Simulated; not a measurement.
**Molecular dynamics of Cu7I8, charge -1**

input.yaml

```yaml
crystal:
  lattice:
    - [-4.3531, -7.53979, 0.0]
    - [6.52965, -3.769895, 0.0]
    - [0.0, 0.0, 7.1609]
  atoms:
    - { symbol: Cu, position: [0.42573798, 0.07174184, 0.32369] }
    - { symbol: Cu, position: [0.47631405, 0.56922889, 0.73322455] }
    - { symbol: I, position: [0.56461094, 0.36959287, 0.0312266] }
    - { symbol: I, position: [0.48815895, 0.75885111, 0.45243257] }
    - { symbol: Cu, position: [0.18381985, 0.01451041, 1.12358928] }
    - { symbol: I, position: [0.27725966, 0.73026843, -0.03293386] }
    - { symbol: I, position: [0.1773567, 0.11216509, 0.50325774] }
    - { symbol: Cu, position: [-0.01296857, 0.35240219, 0.37808996] }
    - { symbol: Cu, position: [0.04675654, 0.87222971, 0.84132975] }
    - { symbol: I, position: [0.06516349, 0.28453382, -0.00425929] }
    - { symbol: I, position: [-0.03932038, 0.6843426, 0.5453925] }
    - { symbol: Cu, position: [0.77603999, 0.91577092, 0.41739618] }
    - { symbol: Cu, position: [0.81424253, 0.23559169, 0.84495793] }
    - { symbol: I, position: [0.78530778, 0.89162638, -0.00119283] }
    - { symbol: I, position: [0.70152129, 0.23631512, 0.48741019] }
total_charge: -1
basis:
  ecutwfc: 420.0
kpoints:
  mp_grid: { grid: [1, 2, 2] }
hamiltonian:
  xc: pbe
scf:
  occupations: { method: fermi_dirac, width: 0.05 }
  lower_state_search: "off"
md:
  timestep: 3
  n_steps: 270
  ensemble: nvt_langevin
  temperature: 1170.0
  initial_velocities: maxwell_boltzmann
  seed: 493724
  friction: 0.005
```

Run as:

```bash
$ dft run input.yaml --threads 2 --pin off --max-ram 5120MiB --backend cpu --events-out ev --progress --plain --runs-dir out
```

It goes on from the last frame of an earlier run, with new velocities.

Output, in part (step lines):

```
md step     0: t =     0.00 fs  T =  1092.0 K  F+E_penalty+E_count = -106472.01078412 eV  E_kin = 2.117279 eV  (17 SCF iters)
md step     1: t =     3.00 fs  T =  1078.8 K  F+E_penalty+E_count = -106472.03245511 eV  E_kin = 2.091655 eV  (12 SCF iters)
md step     2: t =     6.00 fs  T =  1193.4 K  F+E_penalty+E_count = -106472.04481928 eV  E_kin = 2.313856 eV  (12 SCF iters)
md step     3: t =     9.00 fs  T =  1295.0 K  F+E_penalty+E_count = -106472.04784596 eV  E_kin = 2.510875 eV  (12 SCF iters)
md step     4: t =    12.00 fs  T =  1303.1 K  F+E_penalty+E_count = -106472.04542103 eV  E_kin = 2.526518 eV  (12 SCF iters)
md step     5: t =    15.00 fs  T =  1308.9 K  F+E_penalty+E_count = -106472.03456866 eV  E_kin = 2.537762 eV  (8 SCF iters)
md step     6: t =    18.00 fs  T =  1351.5 K  F+E_penalty+E_count = -106472.01477693 eV  E_kin = 2.620371 eV  (9 SCF iters)
md step     7: t =    21.00 fs  T =  1319.6 K  F+E_penalty+E_count = -106471.98634851 eV  E_kin = 2.558609 eV  (9 SCF iters)
[... lines left out ...]
md step   269: t =   807.00 fs  T =  1390.9 K  F+E_penalty+E_count = -106471.26155176 eV  E_kin = 2.696834 eV  (8 SCF iters)
md step   270: t =   810.00 fs  T =  1400.7 K  F+E_penalty+E_count = -106471.27367500 eV  E_kin = 2.715899 eV  (11 SCF iters)
```

The steps, from the saved trajectory:

| time (fs) | T (K) | potential energy less start (eV) |
| --- | --- | --- |
| 0 | 1092 | 0.000 |
| 27 | 1218 | 0.107 |
| 54 | 1104 | 0.524 |
| 81 | 853 | 0.876 |
| 108 | 1266 | 0.556 |
| 135 | 1317 | 0.284 |
| 162 | 1130 | 0.328 |
| 189 | 1072 | 0.529 |
| 216 | 1131 | 0.365 |
| 243 | 1124 | 0.179 |
| 270 | 1443 | -0.038 |
| 297 | 958 | 0.544 |
| 324 | 1128 | -0.102 |
| 351 | 1400 | -0.551 |
| 378 | 1163 | -0.158 |
| 405 | 1095 | 0.376 |
| 432 | 1270 | -0.079 |
| 459 | 1357 | -0.090 |
| 486 | 1000 | 0.271 |
| 513 | 957 | 0.141 |
| 540 | 1105 | 0.177 |
| 567 | 971 | 0.306 |
| 594 | 883 | 0.578 |
| 621 | 1012 | 0.340 |
| 648 | 819 | 0.269 |
| 675 | 1062 | 0.462 |
| 702 | 1142 | 0.635 |
| 729 | 1308 | 0.276 |
| 756 | 1361 | 0.526 |
| 783 | 1180 | 0.925 |
| 810 | 1401 | 0.737 |

All steps were run. A run of 0.81 ps of so small a system gives no equilibrium averages. Limits of this set-up: coarse k mesh, a small cell, in which the defect meets its images, a typed lattice constant that wasn't relaxed here, charged cell in a uniform background, uncorrected.

Mean squared displacements from the first frame to the last, about the centre of mass: Cu 4.86 Å², I 1.02 Å².

Last frame:

```xyz
15
Lattice="-4.3531 -7.5398 0.0000 6.5297 -3.7699 0.0000 0.0000 0.0000 7.1609" Properties=species:S:1:pos:R:3
Cu -2.746 -1.288 2.302
Cu 1.127 -6.289 8.071
I -1.290 -6.146 -0.091
I 1.486 -6.290 3.262
Cu -0.320 -2.277 7.827
I 3.655 -4.891 -0.189
I -1.244 -3.300 2.795
Cu 0.620 -1.680 3.941
Cu 4.234 -3.009 5.588
I 1.468 -1.992 -0.978
I 3.413 -2.553 3.132
Cu 1.986 -8.180 4.957
Cu -0.939 -5.524 4.431
I 0.949 -8.938 0.230
I -3.211 -6.773 3.460
```

The run took 34 min on 2 threads of AMD EPYC 7R13 Processor (Zen 3), with other jobs on the host, peak memory 1.4 GiB.
